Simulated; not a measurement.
Runs of the program on MnCo. Symmetry: Pm-3m, No. 221, cubic system. The conventional cell has a = 2.854 Å, b = 2.854 Å, c = 2.854 Å, α = 90.00°, β = 90.00°, γ = 90.00°. Co (site symmetry m-3m) has 8 Mn at 2.47 Å as nearest neighbours. Mn (site symmetry m-3m) has 8 Co at 2.47 Å as nearest neighbours. The cell comes from a database or a generator and needn't be the stable form of this composition.

```csv
potentials or basis,cutoff (eV),V0 of scaled cells (Å³/atom),B0 (GPa)
PseudoDojo stringent,1769,11.08,222
built-in PAW earlier set,900,11.09,223
built-in PAW,420,11.09,224
PseudoDojo standard,1306,11.11,(b)
JTH PAW,1320,(a),223
```

Alike in all rows: task equation of state; level PBEsol; spin collinear, ferromagnetic start; cell as given; k mesh 9 × 9 × 9; smearing fermi-dirac 0.05 eV.

**Question.** Estimate the missing entries.

**Answer.** (a) 11.13; (b) 228.

Run times: 5 timed runs behind this (PBEsol equation of state; inputs of 2 atoms) took 15 to 54 s of wall time each (median 35 s), on 2 threads of Arm Neoverse V2. The hosts were shared, so the times are rough. The program was a development build.
